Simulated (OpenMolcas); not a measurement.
**Os³⁺ among point charges: CASSCF and CASPT2 levels and susceptibility**

Aim: the splitting of the states of Os³⁺ in the field of 6 point charges, its lowest levels with spin-orbit coupling and its magnetic susceptibility.

Method: state-averaged CASSCF and CASPT2, spin-orbit coupling by RASSI with atomic mean-field integrals. Code: OpenMolcas 26.06.

### Step 1. The atom as given

* Species: Os³⁺ (osmium, Z = 76, 73 electrons)
* Basis: ANO-RCC-VDZP [7s6p4d2f1g], 68 functions
* Scalar Hamiltonian: DKH2, point nucleus
* Inactive shells: 1s 2s 2p 3s 3p 3d 4s 4p 4d 4f 5s 5p
* Active space: 5 electrons in 5 orbitals (5d)
* Some configurations of this space: 5d5
* Orbitals: optimised for each spin and parity, averaged over all roots

The outer shells:

5d5
```
5d [↑ ][↑ ][↑ ][↑ ][↑ ]
```

The ion sits among 6 point charges of -1.7 e arranged as an octahedron (Oh), 1.94 Å from the ion.

Each step is its own input file, run in one work folder so that later steps find the files of earlier ones. Labels, J, g values, rates, χT and fits are worked out afterwards by a script from the matrices that RASSI stores. The input lists half of the charges; inversion (Group=XYZ) makes the rest.

### Step 2. Basis and integrals

The input, a.inp:

```
&GATEWAY
Coord
1

Os 0.0 0.0 0.0
Basis=ANO-RCC-VDZP
Group=XYZ
NoMove
AngMom=0.0 0.0 0.0
AMFI
XField
3 Angstrom 0
1.940000 0.000000 0.000000 -1.700000
0.000000 1.940000 0.000000 -1.700000
0.000000 0.000000 1.940000 -1.700000
&SEWARD
```

Run with:

```bash
> OMP_NUM_THREADS=1 MOLCAS_MEM=1689 MOLCAS_PROJECT=a pymolcas a.inp > a.log
```

Output:

```text
Basis set label: OS.ANO-RCC...7S6P4D2F1G.

      Electronic valence basis set:
      ------------------
      Associated Effective Charge  76.000000 au
      Associated Actual Charge     76.000000 au
      Nuclear Model: Point charge

      Shell  nPrim  nBasis  Cartesian Spherical Contaminant
         s      24       7        X
         p      21       6        X
         d      15       4                 X
         f      11       2                 X
         g       4       1                 X
                  Relativistic Douglas-Kroll-Hess integrals:
                    - DKH order of Hamiltonian: 2
                    - DKH order of Properties : 0
                  Atomic mean-field integrals
```

### Step 3. Reference wave functions, sextets of even parity, 1 root

The input, a.inp:

```
&RASSCF
FileOrb=start.orb
Symmetry=1
Spin=6
nActEl=5 0 0
Inactive=15 19
Ras2=5 0
CIRoot=1 1 1
SDav=1
CIMx=300
Iter=120 100
PrWF=0.3
OrbListing=Nothing
MaxOrb=0
>>> COPY $Project.JobIph JOB001
```

start.orb holds the contracted functions of the basis, ordered by shell, or the orbitals of the step before.

Output (excerpt; [...] marks lines left out):

```text
[...]
      Number of active orbitals                  5
[...]
      Spin quantum number                      2.5
[...]
      Active orbitals                            5   0
[...]
      Number of CSFs                             1
      Number of root(s) required                 1
[...]
      Convergence after 10 iterations
[...]
      Natural orbitals and occupation numbers for root  1
      sym 1:   1.000000   1.000000   1.000000   1.000000   1.000000
::    RASSCF root number  1 Total energy: -17244.19390558
```

### Step 4. Reference wave functions, quartets of even parity, 24 roots

The input, a.inp:

```
&RASSCF
FileOrb=start.orb
Symmetry=1
Spin=4
nActEl=5 0 0
Inactive=15 19
Ras2=5 0
CIRoot=24 24 1
SDav=24
CIMx=300
Iter=120 100
PrWF=0.3
OrbListing=Nothing
MaxOrb=0
>>> COPY $Project.JobIph JOB002
```

Run with:

```bash
> OMP_NUM_THREADS=1 MOLCAS_MEM=1689 MOLCAS_PROJECT=a pymolcas a.inp > a.log
```

Output (excerpt; [...] marks lines left out):

```text
[...]
      Number of active orbitals                  5
[...]
      Spin quantum number                      1.5
[...]
      Active orbitals                            5   0
[...]
      Number of CSFs                            24
      Number of root(s) required                24
[...]
      Convergence after  7 iterations
[...]
      Natural orbitals and occupation numbers for root  1
      sym 1:   1.690198   1.282295   0.718771   0.304836   1.003900
      Natural orbitals and occupation numbers for root  2
      sym 1:   1.006743   1.071450   0.100680   0.923495   1.897631
      Natural orbitals and occupation numbers for root  3
      sym 1:   1.231395   1.736572   0.768100   0.255552   1.008380
::    RASSCF root number  1 Total energy: -17244.13601818
::    RASSCF root number  2 Total energy: -17244.13601818
::    RASSCF root number  3 Total energy: -17244.13601818
[...]
::    RASSCF root number 21 Total energy: -17243.98944194
::    RASSCF root number 22 Total energy: -17243.96331985
::    RASSCF root number 23 Total energy: -17243.96331985
::    RASSCF root number 24 Total energy: -17243.96331985
```

### Step 5. Reference wave functions, doublets of even parity, 75 roots

The input, a.inp:

```
&RASSCF
FileOrb=start.orb
Symmetry=1
Spin=2
nActEl=5 0 0
Inactive=15 19
Ras2=5 0
CIRoot=75 75 1
SDav=75
CIMx=300
Iter=120 100
PrWF=0.3
OrbListing=Nothing
MaxOrb=0
>>> COPY $Project.JobIph JOB003
```

Run with:

```bash
> OMP_NUM_THREADS=1 MOLCAS_MEM=1689 MOLCAS_PROJECT=a pymolcas a.inp > a.log
```

Output (excerpt; [...] marks lines left out):

```text
[...]
      Number of active orbitals                  5
[...]
      Spin quantum number                      0.5
[...]
      Active orbitals                            5   0
[...]
      Number of CSFs                            75
      Number of root(s) required                75
[...]
      Convergence after  7 iterations
[...]
      Natural orbitals and occupation numbers for root  1
      sym 1:   1.945368   1.950120   0.027008   0.057947   1.019557
      Natural orbitals and occupation numbers for root  2
      sym 1:   1.034947   1.932775   0.023480   0.072245   1.936553
      Natural orbitals and occupation numbers for root  3
      sym 1:   1.940267   1.025580   0.063609   0.025557   1.944988
::    RASSCF root number  1 Total energy: -17244.13195942
::    RASSCF root number  2 Total energy: -17244.13195942
::    RASSCF root number  3 Total energy: -17244.13195942
[...]
::    RASSCF root number 27 Total energy: -17244.00341651
::    RASSCF root number 28 Total energy: -17244.00005060
::    RASSCF root number 29 Total energy: -17244.00005060
::    RASSCF root number 30 Total energy: -17244.00005060
```

### Step 6. RASSI: spin-orbit coupling between the states

The input, a.inp:

```
&RASSI
NrOfJobIphs=3 1 24 75
1
1 2 3 4 5 6 7 8 9 10 11 12 13 14 15 16 17 18 19 20 21 22 23 24
1 2 3 4 5 6 7 8 9 10 11 12 13 14 15 16 17 18 19 20 21 22 23 24 25 26 27
28 29 30 31 32 33 34 35 36 37 38 39 40 41 42 43 44 45 46 47 48 49 50 51
52 53 54 55 56 57 58 59 60 61 62 63 64 65 66 67 68 69 70 71 72 73 74 75
IphNames
JOB001
JOB002
JOB003
EJob
SpinOrbit
DIPRint=1.0
SOCoupling=1000.0
Subsets=2
Property=9
'ANGMOM' 1 'ANGMOM' 2 'ANGMOM' 3 'MLTPL  1' 1 'MLTPL  1' 2 'MLTPL  1' 3
'AMFI' 1 'AMFI' 2 'AMFI' 3
SOProperty=3
'ANGMOM' 1 'ANGMOM' 2 'ANGMOM' 3
```

Run with:

```bash
> OMP_NUM_THREADS=1 MOLCAS_MEM=1689 MOLCAS_PROJECT=a pymolcas a.inp > a.log
```

Output:

```text
SPIN-FREE ENERGIES:
  (Shifted by EMIN (a.u.) =     -17244.1939055795)

 SF State       Relative EMIN(au)   Rel lowest level(eV)    D:o, cm**(-1)      L_eff

     1             0.0000000000        0.0000000000              0.0000         0.0
     2             0.0578873971        1.5751963217          12704.8151         3.1
     3             0.0578873971        1.5751963217          12704.8151         3.1
     4             0.0578873971        1.5751963217          12704.8151         3.1
    26             0.0619461644        1.6856410050          13595.6116         4.5
    27             0.0619461644        1.6856410050          13595.6116         4.5
    28             0.0619461644        1.6856410050          13595.6116         4.5
     5             0.0814413657        2.2161324577          17874.3137         3.4
     6             0.0814413657        2.2161324577          17874.3137         3.4
     7             0.0814413657        2.2161324577          17874.3137         3.4
    29             0.1082374999        2.9452924158          23755.3854         4.8
     8             0.1109511899        3.0191356832          24350.9715         4.0
     9             0.1109511899        3.0191356832          24350.9715         4.0
    30             0.1115548712        3.0355626869          24483.4642         5.4
    31             0.1115548712        3.0355626869          24483.4642         5.4
    32             0.1115548712        3.0355626869          24483.4642         5.4
    10             0.1118237534        3.0428793456          24542.4771         4.0
    33             0.1169429853        3.1821807406          25666.0186         4.9
    34             0.1169429853        3.1821807406          25666.0186         4.9
    35             0.1169429853        3.1821807406          25666.0186         4.9
    12             0.1219915266        3.3195585478          26774.0453         2.9
    13             0.1219915266        3.3195585478          26774.0453         2.9
    11             0.1219915266        3.3195585478          26774.0453         2.9
    36             0.1243592851        3.3839885394          27293.7082         4.8
    37             0.1243592851        3.3839885394          27293.7082         4.8
    14             0.1384237968        3.7667033995          30380.5118         2.0
    15             0.1384237968        3.7667033995          30380.5118         2.0
    38             0.1468589855        3.9962365783          32231.8217         3.9
    39             0.1468589855        3.9962365783          32231.8217         3.9
    40             0.1468589855        3.9962365783          32231.8217         3.9
    41             0.1562173297        4.2508900978          34285.7409         5.7
    42             0.1602343748        4.3601994625          35167.3803         4.6
    43             0.1602343748        4.3601994625          35167.3803         4.6
    44             0.1607601148        4.3745055769          35282.7669         4.5
    45             0.1607601148        4.3745055769          35282.7669         4.5
    46             0.1607601148        4.3745055769          35282.7669         4.5
    17             0.1624527115        4.4205634796          35654.2490         2.5
    16             0.1624527115        4.4205634796          35654.2490         2.5
    18             0.1624527115        4.4205634796          35654.2490         2.5
    47             0.1710831574        4.6554098774          37548.4129         3.8
Eigenvalues of complex Hamiltonian:
   -----------------------------------
  (Shifted by EMIN (a.u.) =     -17244.1939055795)

 SO State       Relative EMIN(au)   Rel lowest level(eV)    D:o, cm**(-1)     J-value

     1            -0.0196979615        0.0000000000              0.0000         2.2
     2            -0.0196979615        0.0000000000              0.0000         2.2
     3            -0.0166873683        0.0819224145            660.7488         1.6
     4            -0.0166873683        0.0819224144            660.7488         2.5
     5            -0.0166873683        0.0819224144            660.7488         2.5
     6            -0.0166873683        0.0819224145            660.7488         1.6
     7             0.0140337644        0.9178870216           7403.2581         2.8
     8             0.0140337644        0.9178870216           7403.2581         2.8
     9             0.0402721650        1.6318702750          13161.9214         2.9
    10             0.0402721650        1.6318702747          13161.9214         3.1
    11             0.0402721650        1.6318702750          13161.9214         2.9
    12             0.0402721650        1.6318702747          13161.9214         3.1
    13             0.0452227374        1.7665822125          14248.4465         2.7
    14             0.0452227374        1.7665822128          14248.4465         2.9
    15             0.0452227374        1.7665822128          14248.4465         2.9
    16             0.0452227374        1.7665822125          14248.4465         2.7
    17             0.0537102939        1.9975403910          16111.2498         2.4
    18             0.0537102939        1.9975403910          16111.2498         2.4
    19             0.0588787765        2.1381819663          17245.6006         3.0
    20             0.0588787765        2.1381819665          17245.6006         3.2
    21             0.0588787765        2.1381819665          17245.6006         3.2
    22             0.0588787765        2.1381819663          17245.6006         3.0
    23             0.0619628330        2.2221034212          17922.4728         2.8
    24             0.0619628330        2.2221034212          17922.4728         2.8
    25             0.0722004754        2.5006838615          20169.3756         3.4
    26             0.0722004754        2.5006838615          20169.3756         3.4
    27             0.0738129440        2.5445613670          20523.2715         3.2
    28             0.0738129440        2.5445613673          20523.2715         3.4
    29             0.0738129440        2.5445613670          20523.2715         3.2
    30             0.0738129440        2.5445613673          20523.2715         3.4
    31             0.0749335810        2.5750554527          20769.2229         3.4
    32             0.0749335810        2.5750554527          20769.2229         3.4
    33             0.0749335810        2.5750554527          20769.2229         3.3
    34             0.0749335810        2.5750554527          20769.2229         3.5
    35             0.0777921016        2.6528397623          21396.5957         3.5
    36             0.0777921016        2.6528397623          21396.5957         3.5
    37             0.0862445951        2.8828438272          23251.7036         3.1
    38             0.0862445951        2.8828438272          23251.7036         3.1
    39             0.0862445951        2.8828438270          23251.7036         3.2
    40             0.0862445951        2.8828438270          23251.7036         3.2
    41             0.0875213130        2.9175850916          23531.9107         3.7
Weights of the five most important spin-orbit-free states for each spin-orbit state.

 SO State  Total energy (au)           Spin-free states, spin, and weights
 -------------------------------------------------------------------------------------------------------
    1        -0.019698       1 2.5  0.6744    2 1.5  0.0663    4 1.5  0.0663    3 1.5  0.0663   26 0.5  0.0243
    2        -0.019698       1 2.5  0.6744    2 1.5  0.0663    4 1.5  0.0663    3 1.5  0.0663   26 0.5  0.0243
    3        -0.016687       1 2.5  0.8075    3 1.5  0.0687    2 1.5  0.0440    4 1.5  0.0311   18 1.5  0.0096
    4        -0.016687       1 2.5  0.8075    4 1.5  0.0670    2 1.5  0.0527    3 1.5  0.0242   17 1.5  0.0119
    5        -0.016687       1 2.5  0.8075    4 1.5  0.0607    2 1.5  0.0519    3 1.5  0.0313   17 1.5  0.0117
    6        -0.016687       1 2.5  0.8075    3 1.5  0.0676    2 1.5  0.0432    4 1.5  0.0330   16 1.5  0.0096
    7         0.014034       1 2.5  0.2327   26 0.5  0.1632   27 0.5  0.1632   28 0.5  0.1632    3 1.5  0.0433
    8         0.014034       1 2.5  0.2327   26 0.5  0.1632   27 0.5  0.1632   28 0.5  0.1632    3 1.5  0.0433
    9         0.040272      28 0.5  0.1854    3 1.5  0.1668    2 1.5  0.1585    4 1.5  0.1509   27 0.5  0.1455
   10         0.040272      26 0.5  0.2075    4 1.5  0.1666    2 1.5  0.1590    3 1.5  0.1507   27 0.5  0.1013
   11         0.040272      28 0.5  0.1854    3 1.5  0.1668    2 1.5  0.1585    4 1.5  0.1509   27 0.5  0.1455
   12         0.040272      26 0.5  0.2075    4 1.5  0.1666    2 1.5  0.1590    3 1.5  0.1507   27 0.5  0.1013
```

Time for these steps: 42 s (1 thread of Intel Xeon Platinum 8375C at 2.90GHz (Ice Lake), shared host).

Spin-free states, with their symmetry labels:

| state | degeneracy | E (cm-1) | free-ion L (%) |
| --- | --- | --- | --- |
| 6A1 | 1 | 0 | S (100) |
| 4T1 | 3 | 12705 | G (59) |
| 2T2 | 3 | 13596 | I (32) |
| 4T2 | 3 | 17874 | G (54) |
| 2A2 | 1 | 23755 | I (55) |
| 4E | 2 | 24351 | G (99) |
| 2T1 | 3 | 24483 | I (60) |
| 4A1 | 1 | 24542 | G (100) |
| 2T2 | 3 | 25666 | I (50) |
| 4T2 | 3 | 26774 | D (60) |
| 2E | 2 | 27294 | I (36) |
| 4E | 2 | 30381 | D (99) |
| 2T1 | 3 | 32232 | F (42) |
| 2A1 | 1 | 34286 | I (85) |
| 2E | 2 | 35167 | I (50) |
| 2T2 | 3 | 35283 | G (38) |
| 4T1 | 3 | 35654 | F (45) |
| 2T2 | 3 | 37548 | D (52) |
| 2A1 | 1 | 38691 | G (77) |
| 2E | 2 | 41808 | G (77) |
| 4A2 | 1 | 42181 | F (100) |
| 2T1 | 3 | 42546 | H (71) |
| 2T2 | 3 | 42931 | F (53) |
| 2A2 | 1 | 44338 | F (75) |

With spin-orbit coupling:

```
E (cm-1)  Degeneracy  Label  2S+1               g
     0.0           2     Γ7     6  3.04 3.04 3.04
   660.7           4     Γ8     6                
    7403           2     Γ7     2  2.45 2.45 2.45
   13162           4     Γ8     4                
   14248           4     Γ8     4                
   16111           2     Γ6     4  2.35 2.35 2.35
   17246           4     Γ8     4                
   17922           2     Γ7     4  1.76 1.76 1.76
   20169           2     Γ6     4  3.08 3.08 3.08
   20523           4     Γ8     4                
   20769           4     Γ8     4                
   21397           2     Γ7     4  2.62 2.62 2.62
   23252           4     Γ8     4                
   23532           2     Γ7     4  0.67 0.67 0.67
   24911           2     Γ6     4  0.52 0.52 0.52
   26119           4     Γ8     4                
   26970           4     Γ8     4                
   27122           2     Γ7     4  1.55 1.55 1.55
   28039           2     Γ6     4  3.31 3.31 3.31
   28859           4     Γ8     4                
   30232           4     Γ8     4                
   31034           4     Γ8     4                
   31202           2     Γ7     4  1.09 1.09 1.09
   31420           2     Γ6     2  0.45 0.45 0.45
```

The table of states holds 24 of 43 computed; the rest, higher up, is left out. Principal g values are given for doublets only; a zero marks a field direction without first-order Zeeman splitting.

Powder χT (cm³ K/mol): 0.88 at 2 K, 0.89 at 5 K, 0.92 at 10 K, 0.98 at 20 K, 1.16 at 50 K, 1.45 at 100 K, 1.74 at 150 K, 2.03 at 200 K, 2.30 at 250 K, 2.54 at 300 K.

A ligand-field fit to the states below 45000 cm-1 gives 10Dq = 14148 cm-1, B = 820 cm-1 and C = 3241 cm-1 (C/B = 3.95), with a deviation of 342 cm-1.

Orbitals of the lowest block (energies include the constant potential of the surroundings):

| shell | space | energy (hartree) | mean occupation | ⟨r²⟩ (bohr²) |
| --- | --- | --- | --- | --- |
| 1s | inactive | -2722.1348 | 2.000 | 0.000402 |
| 2s | inactive | -478.4145 | 2.000 | 0.00656 |
| 2p | inactive | -418.2407 | 6.000 | 0.00546 |
| 3s | inactive | -112.4653 | 2.000 | 0.0428 |
| 3p | inactive | -94.3667 | 6.000 | 0.0435 |
| 3d | inactive | -73.2139 | 10.000 | 0.0364 |
| 4s | inactive | -23.6999 | 2.000 | 0.211 |
| 4p | inactive | -17.6241 | 6.000 | 0.239 |
| 4d | inactive | -9.7503 | 10.000 | 0.277 |
| 4f | inactive | -0.9852 | 14.000 | 0.371 |
| 5s | inactive | -2.3276 | 2.000 | 1.17 |
| 5p | inactive | -0.6496 | 6.000 | 1.54 |
| 5d | RAS2 |  | 5.000 | 3.17 |

(Continued in part 2 of 2.)
